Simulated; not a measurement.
# Li2Se: symmetry broken, then relaxed, part 3 of 4

Aim: for Li2Se, break the symmetry and see whether a relaxation comes back and disturb the structure and relax it again.

DFT PBE, scalar-relativistic, plane waves, PAW. Earlier steps stand in the parts before.

### Step 8. The reference: the undisturbed cell on the scan's mesh

Input file input.yaml:

```yaml
crystal:
  lattice:
    - [0.0, 3.0025, 3.0025]
    - [3.0025, 0.0, 3.0025]
    - [3.0025, 3.0025, 0.0]
  atoms:
    - { symbol: Li, position: [0.25, 0.25, 0.25] }
    - { symbol: Li, position: [0.75, 0.75, 0.75] }
    - { symbol: Se, position: [0.0, 0.0, 0.0] }
basis:
  ecutwfc: 420
kpoints:
  mp_grid: { grid: [6, 6, 6] }
hamiltonian:
  xc: pbe
scf:
  occupations: { method: gaussian, width: 0.05 }
output:
  forces: true
  stress: true
  eigenvalues: true
  write_density: true
  write_potential: true
  elf: true
  volumetric_format: npy
```

Started as:

```sh
> dft run input.yaml --threads 1 --pin off --max-ram 2560MiB --backend cpu --events-out ev --progress --plain --runs-dir out
```

Standard output:

```text
Warning: RAYON_NUM_THREADS=1 ignored (pool sized by the plan → 1); use --threads N
Engine: dft, aarch64-unknown-linux-gnu
Pseudopotentials: kind: paw
Pseudopotential: Li, paw, valence charge 3, recommended cutoff 420 eV (normal), Li.paw
Pseudopotential: Se, paw, valence charge 16, recommended cutoff 420 eV (normal), Se.paw
Functional definition: PBE
  parameter kappa = 0.804
  parameter beta = 0.06672455060314922
  exchange = pbe_x(kappa = kappa, mu = beta*pi^2/3)
  correlation = pbe_c(beta = beta)
Crystal: 3 atoms, lattice volume = 54.135 Å³
Basis set: ecut = 420 eV, 1067 PW (Γ), exchange–correlation on 60×60×60 points (8 copies of the dense FFT grid, shifted against one another)
Bands: 15, of which v1, the nominal top of the filled ones, is band 11 counted from 1 (10 counted from 0)
Symmetry: 48 space group operations
Space group: Fm-3m (ITA 225), of the structure as read, at distance tolerance 3.8e-5 Å
k-points: 16 of 216
Non-local potential: Li, projectors of the file, l = 0: 3, l = 1: 2, l = 2: 1
Non-local potential: Se, projectors of the file, l = 0: 2, l = 1: 2, l = 2: 3, l = 3: 1
PAW form: soft (Blöchl's): semilocal exchange-correlation on the pseudo side does not see the compensation charge
PAW one-centre angular grid: Li, 110 points (default); XC on 64 Gauss nodes
PAW one-centre angular grid: Se, 590 points (default); XC on 64 Gauss nodes
Initial density: superposition of atomic densities (neutral atoms: chi_scale 0, normalization atom), corrected by the library's trained network
Initial wavefunctions: pseudopotential atomic-orbital guess
Functional: x = pbe(κ = 0.804, μ = 0.2195149727645171), c = pbe(β = 0.06672455060314922)
SCF iter   1: F=—  HF=-5882.265801 eV  |F-HF|=—  |Δ(HF+E_count)|=         —  Δρ=4.41e-4  dr2=1.07e-4  ethr=1.77e-3  ⟨swp⟩=5.1  Hψ=1099  notcnv=0
preconditioner: auto → none  [insulator: Δε(μ)=2.985 eV  Ē_g=10.392 eV  σ=0.050 eV  W_gap=1.00  n_scr=14 (ndim 8)  ℏωp=14.3 eV  f_vac=0.048  D(μ)=0.00/eV (n_scr^D=0)  ε∞_Penn≈2.9]
SCF iter   2: F=—  HF=-5882.265785 eV  |F-HF|=—  |Δ(HF+E_count)|=   1.66e-5  Δρ=3.64e-4  dr2=1.19e-4  ethr=4.85e-7  ⟨swp⟩=2.0  Hψ=544  notcnv=0
SCF iter   3: F=—  HF=-5882.265747 eV  |F-HF|=—  |Δ(HF+E_count)|=   3.79e-5  Δρ=1.74e-4  dr2=2.33e-5  ethr=4.85e-7  ⟨swp⟩=2.8  Hψ=395  notcnv=0
SCF iter   4: F=—  HF=-5882.265757 eV  |F-HF|=—  |Δ(HF+E_count)|=   1.02e-5  Δρ=6.94e-5  dr2=3.96e-6  ethr=1.06e-7  ⟨swp⟩=2.0  Hψ=416  notcnv=0
SCF iter   5: F=—  HF=-5882.265756 eV  |F-HF|=—  |Δ(HF+E_count)|=   1.30e-6  Δρ=3.24e-5  dr2=8.53e-7  ethr=1.80e-8  ⟨swp⟩=2.2  Hψ=307  notcnv=0
SCF iter   6: F=—  HF=-5882.265755 eV  |F-HF|=—  |Δ(HF+E_count)|=   3.40e-7  Δρ=1.40e-5  dr2=1.63e-7  ethr=3.88e-9  ⟨swp⟩=2.2  Hψ=334  notcnv=0
SCF iter   7: F=-5882.265755 eV  HF=-5882.265755 eV  |F-HF|=1.30e-8  |Δ(HF+E_count)|=   7.28e-8  Δρ=3.72e-6  dr2=1.15e-8  ethr=4.55e-10  ⟨swp⟩=7.4  Hψ=1293  notcnv=0
SCF 1 converged in 7 iterations: F = -5882.265755 eV  dr2 = 1.15e-8
SCF converged after 7 iterations
Free energy (F): -5882.265755 eV
Harris-Foulkes:  -5882.265755 eV  (|F-HF|=1.30e-8)
Internal energy: -5882.265755 eV  (E = F + TS)
E sigma→0 (E₀):  -5882.265755 eV
Fermi energy:    4.896401 eV
--- Per-component energies (eV) ---
  E_band       = -590.150314
  E_kinetic    = 164.185262
  E_local      = -3020.260105  (includes V_loc(G=0)·N_el)
  E_nonlocal   = -662.865461
  E_hartree    = 1431.120437
  E_xc         = -127.119708
  E_vxc        = -127.769735  (∫ρ·V_xc dr)
  E_paw        = -1952.989674  (= ΣΔE_a)
  E_vpaw       = 194.325758  (= ΣTr[D̂ρ^β])
  E_aug_tail   = -0.000435  (compensation charges beyond the density's cutoff)
  E_ewald      = -1714.336072
  E_smearing   = -0.000000  (= −TS)
  E_closure    = 0.000000  (closes the sum)
  Σ components = -5882.265755   (vs F -5882.265755, Δ=0.00e0)
--- Forces (eV/Å), atoms counted from 1 ---
  atom   1  Li    -0.00000000     0.00000000    -0.00000000
  atom   2  Li    -0.00000000     0.00000000     0.00000000
  atom   3  Se     0.00000000    -0.00000000     0.00000000
  max |Σ_I F_I| component: 2.78e-17 eV/Å
--- Stress (GPa, compression-positive) ---
        0.025381      -0.000000      -0.000000
       -0.000000       0.025381      -0.000000
        0.000000      -0.000000       0.025381
  P = ⅓ Tr σ = 0.0254 GPa (0.254 kbar)
--- Band table (eV; the first three rows and the last of 16) ---
  k-point 0: bands = ["-42.1799", "-42.1799", "-42.1799", "-42.1757", "-42.1757", "-41.2932", "-41.2694", "-7.9864", "3.4061", "3.4061", "3.4061", "6.7864", "9.0343", "9.0343", "9.0343"]
  k-point 1: bands = ["-42.1801", "-42.1798", "-42.1798", "-42.1757", "-42.1757", "-41.2915", "-41.2706", "-7.9030", "2.3861", "3.2533", "3.2533", "7.5169", "9.3959", "9.3959", "9.6617"]
  k-point 2: bands = ["-42.1806", "-42.1798", "-42.1798", "-42.1757", "-42.1757", "-41.2867", "-41.2744", "-7.7222", "1.0427", "2.9940", "2.9940", "8.2374", "9.5403", "9.5403", "10.8571"]
  k-point 15: bands = ["-42.1808", "-42.1801", "-42.1797", "-42.1757", "-42.1757", "-41.2824", "-41.2777", "-7.5083", "1.3108", "1.7269", "1.7286", "7.6625", "10.4515", "10.9594", "12.6637"]
```

It took 1.3 s on 1 thread of Arm Neoverse V1, shared host; peak memory 0.29 GiB.

The maps below are laid out on this run's own conventional cell (a, b, c = 6.005, 6.005, 6.005 Å).

Density in a lattice plane of the grid's cell (edges 6.00 and 6.00 Å, at 0.250 of the third edge), which holds Li.

Values in e/Å³, 12 rows by 12 columns:
```
0.11 0.10 0.07 0.06 0.07 0.10 0.11 0.10 0.07 0.06 0.07 0.10
0.07 0.07 0.18 1.32 0.18 0.07 0.08 0.07 0.18 1.32 0.18 0.07
0.06 0.06 1.32 9.36 1.32 0.06 0.06 0.06 1.32 9.36 1.32 0.06
0.07 0.07 0.18 1.32 0.18 0.07 0.08 0.07 0.18 1.32 0.18 0.07
0.11 0.10 0.07 0.06 0.07 0.10 0.11 0.10 0.07 0.06 0.07 0.10
0.13 0.11 0.07 0.06 0.07 0.11 0.13 0.11 0.08 0.06 0.08 0.11
0.11 0.10 0.07 0.06 0.07 0.10 0.11 0.10 0.07 0.06 0.07 0.10
0.08 0.07 0.18 1.32 0.18 0.07 0.07 0.07 0.18 1.32 0.18 0.07
0.06 0.06 1.32 9.36 1.32 0.06 0.06 0.06 1.32 9.36 1.32 0.06
0.08 0.07 0.18 1.32 0.18 0.07 0.07 0.07 0.18 1.32 0.18 0.07
0.11 0.10 0.07 0.06 0.07 0.10 0.11 0.10 0.07 0.06 0.07 0.10
0.13 0.11 0.08 0.06 0.08 0.11 0.13 0.11 0.07 0.06 0.07 0.11
```
Columns run along the first of these edges and rows up along the second, over one cell in 12 and 12 even steps from the bottom left corner. Atoms in the plane (fractional): Li at (0.25, 0.25), Li at (0.75, 0.75), Li at (0.25, 0.75), Li at (0.75, 0.25).

ELF in the same plane.

Values, 12 rows by 12 columns:
```
0.60 0.51 0.15 0.03 0.15 0.51 0.60 0.51 0.15 0.04 0.15 0.51
0.30 0.15 0.08 0.53 0.07 0.15 0.30 0.15 0.08 0.53 0.07 0.15
0.11 0.04 0.53 0.94 0.53 0.03 0.11 0.03 0.53 0.94 0.53 0.04
0.30 0.15 0.07 0.53 0.08 0.15 0.30 0.15 0.07 0.53 0.08 0.15
0.60 0.51 0.15 0.04 0.15 0.51 0.60 0.51 0.15 0.03 0.15 0.51
0.67 0.60 0.30 0.11 0.30 0.60 0.67 0.60 0.30 0.11 0.30 0.60
0.60 0.51 0.15 0.04 0.15 0.51 0.60 0.51 0.15 0.03 0.15 0.51
0.30 0.15 0.08 0.53 0.07 0.15 0.30 0.15 0.08 0.53 0.07 0.15
0.11 0.03 0.53 0.94 0.53 0.04 0.11 0.04 0.53 0.94 0.53 0.03
0.30 0.15 0.07 0.53 0.08 0.15 0.30 0.15 0.07 0.53 0.08 0.15
0.60 0.51 0.15 0.03 0.15 0.51 0.60 0.51 0.15 0.04 0.15 0.51
0.67 0.60 0.30 0.11 0.30 0.60 0.67 0.60 0.30 0.11 0.30 0.60
```
Columns run along the first of these edges and rows up along the second, over one cell in 12 and 12 even steps from the bottom left corner. Atoms in the plane (fractional): Li at (0.25, 0.25), Li at (0.75, 0.75), Li at (0.25, 0.75), Li at (0.75, 0.25).

Both are smooth fields of the valence electrons: close to the nuclei they are not physical.

Maxima of ELF outside the ion cores: 0.81 in the shell around Se, 1.1 Å from Se.

Reference values: F = -5882.2658 eV; pressure 0.03 GPa; largest force 0.000 eV/Å; gap on the mesh 2.98 eV.

### Step 9. Changed: occupations.method methfessel_paxton, occupations.width 0.1

Edit input.yaml of step 8 so:

```diff
@@ -16,10 +16,6 @@
 scf:
-  occupations: { method: gaussian, width: 0.05 }
+  occupations: { method: methfessel_paxton, width: 0.1 }
 output:
   forces: true
+  eigenvalues: true
   stress: true
-  eigenvalues: true
-  write_density: true
-  write_potential: true
-  elf: true
-  volumetric_format: npy
```

Started as:

```sh
> dft run input.yaml --threads 1 --pin off --max-ram 2560MiB --backend cpu --events-out ev --progress --plain --runs-dir out
```

Standard output:

```text
Warning: RAYON_NUM_THREADS=1 ignored (pool sized by the plan → 1); use --threads N
[... 9 set-up lines as earlier in the session ...]
Crystal: 3 atoms, lattice volume = 54.135 Å³
Basis set: ecut = 420 eV, 1067 PW (Γ), exchange–correlation on 60×60×60 points (8 copies of the dense FFT grid, shifted against one another)
Bands: 15, of which v1, the nominal top of the filled ones, is band 11 counted from 1 (10 counted from 0)
[... 2 set-up lines as earlier in the session ...]
k-points: 16 of 216
[... 8 set-up lines as earlier in the session ...]
SCF iter   1: F=—  HF=-5882.265801 eV  |F-HF|=—  |Δ(HF+E_count)|=         —  Δρ=4.41e-4  dr2=1.07e-4  ethr=1.77e-3  ⟨swp⟩=4.6  Hψ=1069  notcnv=0
preconditioner: auto → none  [insulator: Δε(μ)=2.985 eV  Ē_g=10.392 eV  σ=0.100 eV  W_gap=1.00  n_scr=14 (ndim 8)  ℏωp=14.3 eV  f_vac=0.048  D(μ)=-0.00/eV (n_scr^D=0)  ε∞_Penn≈2.9]
SCF iter   2: F=—  HF=-5882.265784 eV  |F-HF|=—  |Δ(HF+E_count)|=   1.71e-5  S|Δr|=    0.00e0  Δρ=3.64e-4  dr2=1.19e-4  ethr=4.85e-7  ⟨swp⟩=2.0  Hψ=544  notcnv=0
SCF iter   3: F=—  HF=-5882.265747 eV  |F-HF|=—  |Δ(HF+E_count)|=   3.72e-5  S|Δr|=    0.00e0  Δρ=1.74e-4  dr2=2.33e-5  ethr=4.85e-7  ⟨swp⟩=2.8  Hψ=395  notcnv=0
SCF iter   4: F=—  HF=-5882.265757 eV  |F-HF|=—  |Δ(HF+E_count)|=   9.95e-6  S|Δr|=    0.00e0  Δρ=6.94e-5  dr2=3.96e-6  ethr=1.06e-7  ⟨swp⟩=2.0  Hψ=416  notcnv=0
SCF iter   5: F=—  HF=-5882.265756 eV  |F-HF|=—  |Δ(HF+E_count)|=   1.30e-6  S|Δr|=    0.00e0  Δρ=3.24e-5  dr2=8.53e-7  ethr=1.80e-8  ⟨swp⟩=2.2  Hψ=307  notcnv=0
SCF iter   6: F=—  HF=-5882.265755 eV  |F-HF|=—  |Δ(HF+E_count)|=   3.40e-7  S|Δr|=    0.00e0  Δρ=1.40e-5  dr2=1.63e-7  ethr=3.88e-9  ⟨swp⟩=2.2  Hψ=334  notcnv=0
SCF iter   7: F=-5882.265755 eV  HF=-5882.265755 eV  |F-HF|=1.31e-8  |Δ(HF+E_count)|=   7.27e-8  S|Δr|=    0.00e0  Δρ=3.72e-6  dr2=1.15e-8  ethr=4.55e-10  ⟨swp⟩=4.1  Hψ=782  notcnv=0
SCF 1 converged in 7 iterations: F = -5882.265755 eV  dr2 = 1.15e-8
SCF converged after 7 iterations
Stability not checked: this state was not tested for a lower state beside it, because cold or Methfessel-Paxton smearing, or corrected tetrahedra, fill the levels in a way that the test cannot read (fill_not_monotonic; see scf.lower_state_search)
Free energy (F): -5882.265755 eV
Harris-Foulkes:  -5882.265755 eV  (|F-HF|=1.31e-8)
Internal energy: -5882.265755 eV  (E = F + TS)
E sigma→0 (E₀):  -5882.265755 eV
Fermi energy:    4.896401 eV
Step filling:    the computed levels leave a gap of 2.9807 eV = 29.8 smearing widths at the electron count; against every level under it full and every level over it empty, smearing changes F+E_penalty+E_count by +2.70e-97 meV and its σ→0 estimate by -2.98e-95 meV
--- Per-component energies (eV) ---
  E_band       = -590.150318
  E_kinetic    = 164.185263
  E_local      = -3020.260109  (includes V_loc(G=0)·N_el)
  E_nonlocal   = -662.865462
  E_hartree    = 1431.120441
  E_xc         = -127.119708
  E_vxc        = -127.769736  (∫ρ·V_xc dr)
  E_paw        = -1952.989672  (= ΣΔE_a)
  E_vpaw       = 194.325759  (= ΣTr[D̂ρ^β])
  E_aug_tail   = -0.000435  (compensation charges beyond the density's cutoff)
  E_ewald      = -1714.336072
  E_smearing   = 0.000000  (= −TS)
  E_closure    = -0.000000  (closes the sum)
  Σ components = -5882.265755   (vs F -5882.265755, Δ=0.00e0)
--- Forces (eV/Å), atoms counted from 1 ---
  atom   1  Li     0.00000000     0.00000000    -0.00000000
  atom   2  Li     0.00000000     0.00000000     0.00000000
  atom   3  Se     0.00000000    -0.00000000     0.00000000
  max |Σ_I F_I| component: 1.85e-17 eV/Å
--- Stress (GPa, compression-positive) ---
        0.025381      -0.000000       0.000000
       -0.000000       0.025381       0.000000
        0.000000       0.000000       0.025381
  P = ⅓ Tr σ = 0.0254 GPa (0.254 kbar)
--- Band table (eV; the first three rows and the last of 16) ---
  k-point 0: bands = ["-42.1799", "-42.1799", "-42.1799", "-42.1757", "-42.1757", "-41.2932", "-41.2694", "-7.9864", "3.4061", "3.4061", "3.4061", "6.7864", "9.0343", "9.0343", "9.0343"]
  k-point 1: bands = ["-42.1801", "-42.1798", "-42.1798", "-42.1757", "-42.1757", "-41.2915", "-41.2706", "-7.9030", "2.3861", "3.2533", "3.2533", "7.5169", "9.3959", "9.3959", "9.6617"]
  k-point 2: bands = ["-42.1806", "-42.1798", "-42.1798", "-42.1757", "-42.1757", "-41.2867", "-41.2744", "-7.7222", "1.0427", "2.9940", "2.9940", "8.2374", "9.5403", "9.5403", "10.8571"]
  k-point 15: bands = ["-42.1808", "-42.1801", "-42.1797", "-42.1757", "-42.1757", "-41.2824", "-41.2777", "-7.5083", "1.3108", "1.7269", "1.7286", "7.6625", "10.4515", "10.9594", "12.6637"]
```

It took 1 s on 1 thread of Arm Neoverse V1, shared host; peak memory 0.29 GiB.

| run | ending | energy change | pressure (GPa) | gap (eV) | force (eV/Å) | cycles | time |
| --- | --- | --- | --- | --- | --- | --- | --- |
| step 8 | converged | 0 | 0.0 | 2.98 | 0.00 | 7 | 1.3 s |
| variant | converged | 0.0 meV/atom (σ→0) | 0.0 | 2.98 | 0.00 | 7 | 1 s |

The changed input (smearing) leaves the energy the same to the digits printed.

### Step 10. The disturbance

Cell sheared at random, sigma 0.03, atoms nudged by 0.01 Å. Displacements in the unstrained cell, with the mean shift removed:

| atom | ux (Å) | uy (Å) | uz (Å) |
| --- | --- | --- | --- |
| Li1 | 0.011 | -0.004 | 0.004 |
| Li2 | -0.011 | 0.007 | 0.002 |
| Se3 | -0.001 | -0.003 | -0.006 |

Strain (xx, yy, zz, yz, xz, xy; engineering shear): (0.0164, -0.0072, -0.0092, 0.0119, -0.0075, 0.0839).

### Step 11. Single point of the disturbed structure

Input file input.yaml:

```yaml
crystal:
  lattice:
    - [0.114614104, 2.9987981384, 2.9927287473]
    - [3.040361811, 0.1437926476, 2.9635502037]
    - [3.1776215087, 3.1068792925, 0.0065329499]
  atoms:
    - { symbol: Li, position: [0.2480504694, 0.2531453352, 0.2506288998] }
    - { symbol: Li, position: [0.7533007617, 0.7474348779, 0.7490063529] }
    - { symbol: Se, position: [-0.0013512311, -0.0005802132, 0.0003647473] }
basis:
  ecutwfc: 420
kpoints:
  mp_grid: { grid: [6, 6, 6] }
hamiltonian:
  xc: pbe
scf:
  occupations: { method: gaussian, width: 0.05 }
output:
  forces: true
  stress: true
  eigenvalues: true
```

Started as:

```sh
> dft run input.yaml --threads 1 --pin off --max-ram 2560MiB --backend cpu --events-out ev --progress --plain --runs-dir out
```

Standard output (excerpt; [...] marks lines left out):

```text
Warning: RAYON_NUM_THREADS=1 ignored (pool sized by the plan → 1); use --threads N
[...]
[... 4 set-up lines as earlier in the session ...]
[...]
Crystal: 3 atoms, lattice volume = 54.027 Å³
[...]
  atom   3  Se     0.00016481     0.01017503     0.02772234
[...]
--- Stress (GPa, compression-positive) ---
       -0.404309      -2.560309       0.397641
       -2.560309       0.740644      -0.522307
        0.397641      -0.522307       0.771539
  P = ⅓ Tr σ = 0.3693 GPa (3.693 kbar)
--- Band table (eV; the first three rows and the last of 112) ---
  k-point 0: bands = ["-42.1597", "-42.1586", "-42.1496", "-42.1465", "-42.1420", "-41.2726", "-41.2485", "-7.9757", "3.3157", "3.4374", "3.5324", "6.7073", "8.6577", "9.1372", "9.5654"]
[...]
```

It took 7.5 s on 1 thread of Arm Neoverse V1, shared host; peak memory 0.38 GiB.

(Continued in part 4 of 4.)
